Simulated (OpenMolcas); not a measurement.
# Ag⁵⁺ among point charges: CASSCF and CASPT2 levels and susceptibility, part 2 of 2

How does a field of 4 point charges split the states of Ag⁵⁺, and what χT follows?

OpenMolcas 26.06; ANO-RCC-VDZP, DKH2, active space 6 electrons in 5 orbitals (4d), orbitals: per spin and parity. Surroundings: 4 point charges of -2 e arranged as a tetrahedron (Td), 1.77 Å from the ion. Earlier steps stand in the parts before.

### Step 7. CASPT2: IPEA 0.25, imaginary shift 0.1 (closed shells correlated: 4s 4p)

Input file a.inp:

```
>>> COPY JOB001 $Project.JobIph
&CASPT2
Multistate=5 1 2 3 4 5
NoMult
Frozen=14
IPEA=0.25
Imaginary=0.1
MaxIter=60
WThr=0.0 0.3 0.05
PrWF=0.5
NoMix
>>> COPY JOB002 $Project.JobIph
&CASPT2
Multistate=45 1 2 3 4 5 6 7 8 9 10 11 12 13 14 15 16 17 18 19 20 21 22
23 24 25 26 27 28 29 30 31 32 33 34 35 36 37 38 39 40 41 42 43 44 45
NoMult
Frozen=14
IPEA=0.25
Imaginary=0.1
MaxIter=60
WThr=0.0 0.3 0.05
PrWF=0.5
NoMix
>>> COPY JOB003 $Project.JobIph
&CASPT2
Multistate=50 1 2 3 4 5 6 7 8 9 10 11 12 13 14 15 16 17 18 19 20 21 22
23 24 25 26 27 28 29 30 31 32 33 34 35 36 37 38 39 40 41 42 43 44 45 46
47 48 49 50
NoMult
Frozen=14
IPEA=0.25
Imaginary=0.1
MaxIter=60
WThr=0.0 0.3 0.05
PrWF=0.5
NoMix
```

The log of the run:

```text
Orbital specifications:
      -----------------------

      Symmetry species                           1
                                                 a
      Frozen orbitals                           14
      Inactive orbitals                          4
      Active orbitals                            5
      Secondary orbitals                        20
      Deleted orbitals                           0
      Number of basis functions                 43
Type of calculation                        SS-CASPT2
      Fock operator                              state-specific
      IPEA shift                                 0.25
      Real shift                                 0.00
      Imaginary shift                            0.10
      The input orbitals will be transformed to quasi-canonical
Reference energy:       -5317.4417382149
      E2 (Non-variational):      -0.2122790957
      Shift correction:          -0.0000621990
      E2 (Variational):          -0.2123412947
      Total energy:           -5317.6540795096
      Residual norm:              0.0000000542
      Reference weight:           0.96599
      Contributions to the CASPT2 correlation energy
      Active & Virtual Only:         -0.0596986535
      One Inactive Excited:          -0.1051799001
      Two Inactive Excited:          -0.0474005422
Reference energy:       -5317.4417382149
      E2 (Non-variational):      -0.2122796926
      Shift correction:          -0.0000622154
      E2 (Variational):          -0.2123419080
      Total energy:           -5317.6540801229
      Residual norm:              0.0000000546
      Reference weight:           0.96599
      Contributions to the CASPT2 correlation energy
      Active & Virtual Only:         -0.0596994256
      One Inactive Excited:          -0.1051797622
      Two Inactive Excited:          -0.0474005047
::    CASPT2 Root  1     Total energy:  -5317.65407951
::    CASPT2 Root  2     Total energy:  -5317.65408012
::    CASPT2 Root  3     Total energy:  -5317.63890042
::    CASPT2 Root  4     Total energy:  -5317.63888985
::    CASPT2 Root  5     Total energy:  -5317.63843378
Orbital specifications:
      -----------------------

      Symmetry species                           1
                                                 a
      Frozen orbitals                           14
      Inactive orbitals                          4
      Active orbitals                            5
      Secondary orbitals                        20
      Deleted orbitals                           0
      Number of basis functions                 43
Type of calculation                        SS-CASPT2
      Fock operator                              state-specific
      IPEA shift                                 0.25
      Real shift                                 0.00
      Imaginary shift                            0.10
      The input orbitals will be transformed to quasi-canonical
Reference energy:       -5317.3431426549
      E2 (Non-variational):      -0.2150644974
      Shift correction:          -0.0000615973
      E2 (Variational):          -0.2151260947
      Total energy:           -5317.5582687496
      Residual norm:              0.0000006779
      Reference weight:           0.96585
      Contributions to the CASPT2 correlation energy
      Active & Virtual Only:         -0.0583533859
      One Inactive Excited:          -0.1117793499
      Two Inactive Excited:          -0.0449317616
Reference energy:       -5317.3431426549
      E2 (Non-variational):      -0.2150331000
      Shift correction:          -0.0000615829
      E2 (Variational):          -0.2150946829
      Total energy:           -5317.5582373378
      Residual norm:              0.0000006784
      Reference weight:           0.96586
      Contributions to the CASPT2 correlation energy
      Active & Virtual Only:         -0.0583487960
      One Inactive Excited:          -0.1117536614
      Two Inactive Excited:          -0.0449306426
::    CASPT2 Root  1     Total energy:  -5317.55826875
::    CASPT2 Root  2     Total energy:  -5317.55823734
::    CASPT2 Root  3     Total energy:  -5317.55830459
::    CASPT2 Root  4     Total energy:  -5317.55201745
::    CASPT2 Root  5     Total energy:  -5317.55214367
::    CASPT2 Root  6     Total energy:  -5317.54699865
::    CASPT2 Root  7     Total energy:  -5317.54701293
::    CASPT2 Root  8     Total energy:  -5317.54688872
::    CASPT2 Root  9     Total energy:  -5317.54976806
::    CASPT2 Root 10     Total energy:  -5317.54983732
::    CASPT2 Root 11     Total energy:  -5317.55003221
::    CASPT2 Root 12     Total energy:  -5317.54337277
::    CASPT2 Root 13     Total energy:  -5317.53866177
::    CASPT2 Root 14     Total energy:  -5317.53874455
::    CASPT2 Root 15     Total energy:  -5317.53856711
::    CASPT2 Root 16     Total energy:  -5317.53444349
::    CASPT2 Root 17     Total energy:  -5317.53443274
::    CASPT2 Root 18     Total energy:  -5317.53447117
::    CASPT2 Root 19     Total energy:  -5317.53239691
::    CASPT2 Root 20     Total energy:  -5317.52539658
::    CASPT2 Root 21     Total energy:  -5317.52525561
::    CASPT2 Root 22     Total energy:  -5317.52537034
::    CASPT2 Root 23     Total energy:  -5317.52550331
::    CASPT2 Root 24     Total energy:  -5317.52535726
::    CASPT2 Root 25     Total energy:  -5317.52256570
::    CASPT2 Root 26     Total energy:  -5317.52261960
::    CASPT2 Root 27     Total energy:  -5317.52203105
::    CASPT2 Root 28     Total energy:  -5317.51437888
::    CASPT2 Root 29     Total energy:  -5317.51437905
::    CASPT2 Root 30     Total energy:  -5317.51432086
Orbital specifications:
      -----------------------

      Symmetry species                           1
                                                 a
      Frozen orbitals                           14
      Inactive orbitals                          4
      Active orbitals                            5
      Secondary orbitals                        20
      Deleted orbitals                           0
      Number of basis functions                 43
Type of calculation                        SS-CASPT2
      Fock operator                              state-specific
      IPEA shift                                 0.25
      Real shift                                 0.00
      Imaginary shift                            0.10
      The input orbitals will be transformed to quasi-canonical
Reference energy:       -5317.2910306921
      E2 (Non-variational):      -0.2162406242
      Shift correction:          -0.0000630920
      E2 (Variational):          -0.2163037162
      Total energy:           -5317.5073344082
      Residual norm:              0.0000005331
      Reference weight:           0.96538
      Contributions to the CASPT2 correlation energy
      Active & Virtual Only:         -0.0571344615
      One Inactive Excited:          -0.1177405876
      Two Inactive Excited:          -0.0413655751
Reference energy:       -5317.2910306921
      E2 (Non-variational):      -0.2162397862
      Shift correction:          -0.0000630914
      E2 (Variational):          -0.2163028776
      Total energy:           -5317.5073335696
      Residual norm:              0.0000005331
      Reference weight:           0.96538
      Contributions to the CASPT2 correlation energy
      Active & Virtual Only:         -0.0571342745
      One Inactive Excited:          -0.1177400922
      Two Inactive Excited:          -0.0413654195
::    CASPT2 Root  1     Total energy:  -5317.50733441
::    CASPT2 Root  2     Total energy:  -5317.50733357
::    CASPT2 Root  3     Total energy:  -5317.50719025
::    CASPT2 Root  4     Total energy:  -5317.50698472
::    CASPT2 Root  5     Total energy:  -5317.50668818
::    CASPT2 Root  6     Total energy:  -5317.50108520
::    CASPT2 Root  7     Total energy:  -5317.50012701
::    CASPT2 Root  8     Total energy:  -5317.50027909
::    CASPT2 Root  9     Total energy:  -5317.50047914
::    CASPT2 Root 10     Total energy:  -5317.49893646
::    CASPT2 Root 11     Total energy:  -5317.49654166
::    CASPT2 Root 12     Total energy:  -5317.49666893
::    CASPT2 Root 13     Total energy:  -5317.49660724
::    CASPT2 Root 14     Total energy:  -5317.48774590
::    CASPT2 Root 15     Total energy:  -5317.48745745
::    CASPT2 Root 16     Total energy:  -5317.48747027
::    CASPT2 Root 17     Total energy:  -5317.48583459
::    CASPT2 Root 18     Total energy:  -5317.48578426
::    CASPT2 Root 19     Total energy:  -5317.47183114
::    CASPT2 Root 20     Total energy:  -5317.47246344
::    CASPT2 Root 21     Total energy:  -5317.47248565
::    CASPT2 Root 22     Total energy:  -5317.47579810
::    CASPT2 Root 23     Total energy:  -5317.47731416
::    CASPT2 Root 24     Total energy:  -5317.47750758
::    CASPT2 Root 25     Total energy:  -5317.45541958
::    CASPT2 Root 26     Total energy:  -5317.46111931
::    CASPT2 Root 27     Total energy:  -5317.46104531
::    CASPT2 Root 28     Total energy:  -5317.46106891
::    CASPT2 Root 29     Total energy:  -5317.43586213
::    CASPT2 Root 30     Total energy:  -5317.43579562
```

This run took 10 s in all on 1 thread of Arm Neoverse V1, shared host.

SS-CASPT2: lowest energy less the reference's lowest, -0.2123 hartree; reference weights 0.957 to 0.966.

States without spin-orbit coupling:

| state | degeneracy | E (cm-1) | free-ion L (%) |
| --- | --- | --- | --- |
| 5E | 2 | 0 | D (100) |
| 5T2 | 3 | 3366 | D (100) |
| 3T1 | 3 | 21028 | H (78) |
| 3E | 2 | 22386 | H (98) |
| 3T1 | 3 | 22869 | H (54) |
| 3T2 | 3 | 23509 | H (79) |
| 3A2 | 1 | 24297 | F (100) |
| 3T1 | 3 | 25332 | H (52) |
| 3T2 | 3 | 26256 | F (72) |
| 3A1 | 1 | 26706 | G (100) |
| 3T1 | 3 | 28240 | G (69) |
| 3E | 2 | 28258 | G (95) |
| 3T1 | 3 | 28899 | F (40) |
| 3T2 | 3 | 30665 | G (91) |
| 1E | 2 | 32207 | I (91) |
| 1T2 | 3 | 32290 | I (74) |
| 1A2 | 1 | 33578 | I (100) |
| 1T2 | 3 | 33752 | G (53) |
| 1A1 | 1 | 34050 | I (58) |
| 3E | 2 | 34436 | D (96) |
| 1T1 | 3 | 34562 | I (65) |
| 3T2 | 3 | 35662 | D (98) |
| 1T2 | 3 | 36547 | I (78) |
| 1E | 2 | 36931 | G (93) |

With spin-orbit coupling:

```tsv
E (cm-1)	Degeneracy	Label	2S+1
0	1	A1	5
180	3	T1	5
320	2	E	5
790	3	T2	5
1860	1	A2	5
3710	3	T2	5
4870	3	T1	5
5240	2	E	5
6190	3	T2	5
6720	3	T1	5
7090	1	A1	5
20690	3	T2	3
21140	2	E	3
21680	1	A1	3
21770	3	T1	3
22380	3	T2	3
23120	3	T2	3
23200	2	E	3
23400	3	T1	3
23450	2	E	3
24030	1	A2	3
24190	3	T1	3
24380	3	T2	3
24860	3	T1	3
```

Powder χT (cm³ K/mol): 0.08 at 2 K, 0.21 at 5 K, 0.41 at 10 K, 0.82 at 20 K, 2.03 at 50 K, 3.45 at 100 K, 4.08 at 150 K, 4.37 at 200 K, 4.53 at 250 K, 4.64 at 300 K.

### Step 8. The methods side by side

A. CASSCF
B. SS-CASPT2, IPEA 0.25, imaginary shift 0.1 (closed shells correlated: 4s 4p)

| method | ground state | first state of that spin (cm-1) | first gap with spin-orbit (cm-1) | χT at 300 K |
| --- | --- | --- | --- | --- |
| A | 5E | 5T2 3327 | 177.7 | 4.65 |
| B | 5E | 5T2 3366 | 177.5 | 4.64 |

### Step 9. Results

The summary covers parts 1 to 2.

| quantity | value |
| --- | --- |
| method | SS-CASPT2, IPEA 0.25, imaginary shift 0.1 (closed shells correlated: 4s 4p) |
| spin-free ground state | 5E, 2-fold in its orbital part |
| first state of the same spin within the active space | 5T2 at 3370 cm⁻¹ |
| lowest level | 1-fold A1 |
| next level | 177.5 cm⁻¹ |
| χT at 300 K | 4.64 cm³ K/mol |
| effective moment at 300 K | 6.09 μB |

Cost by method:

```csv
method,time of its own steps,time with the reference
A. CASSCF,25 s,25 s
"B. SS-CASPT2, IPEA 0.25, imaginary shift 0.1, +4s 4p",10 s,35 s
```

Times are of one thread on a shared host.

**Reading.** The spin-free ground state (5E) comes to 100 % from free-ion D terms and keeps the highest spin of the shell. χT at 300 K is 4.64, against 3.01 cm³ K/mol for the spin alone, so orbital moment adds to it. An active space of the d shell alone favours high spin; real ions in strong fields can be low spin. CASPT2 does not keep the components of a term degenerate, and the means are used. An orbital doublet at a regular site is open to a Jahn-Teller distortion, which this geometry leaves out. The field of point charges can differ much from that of real complexes. This is an electrostatic model: the charges have no orbitals.
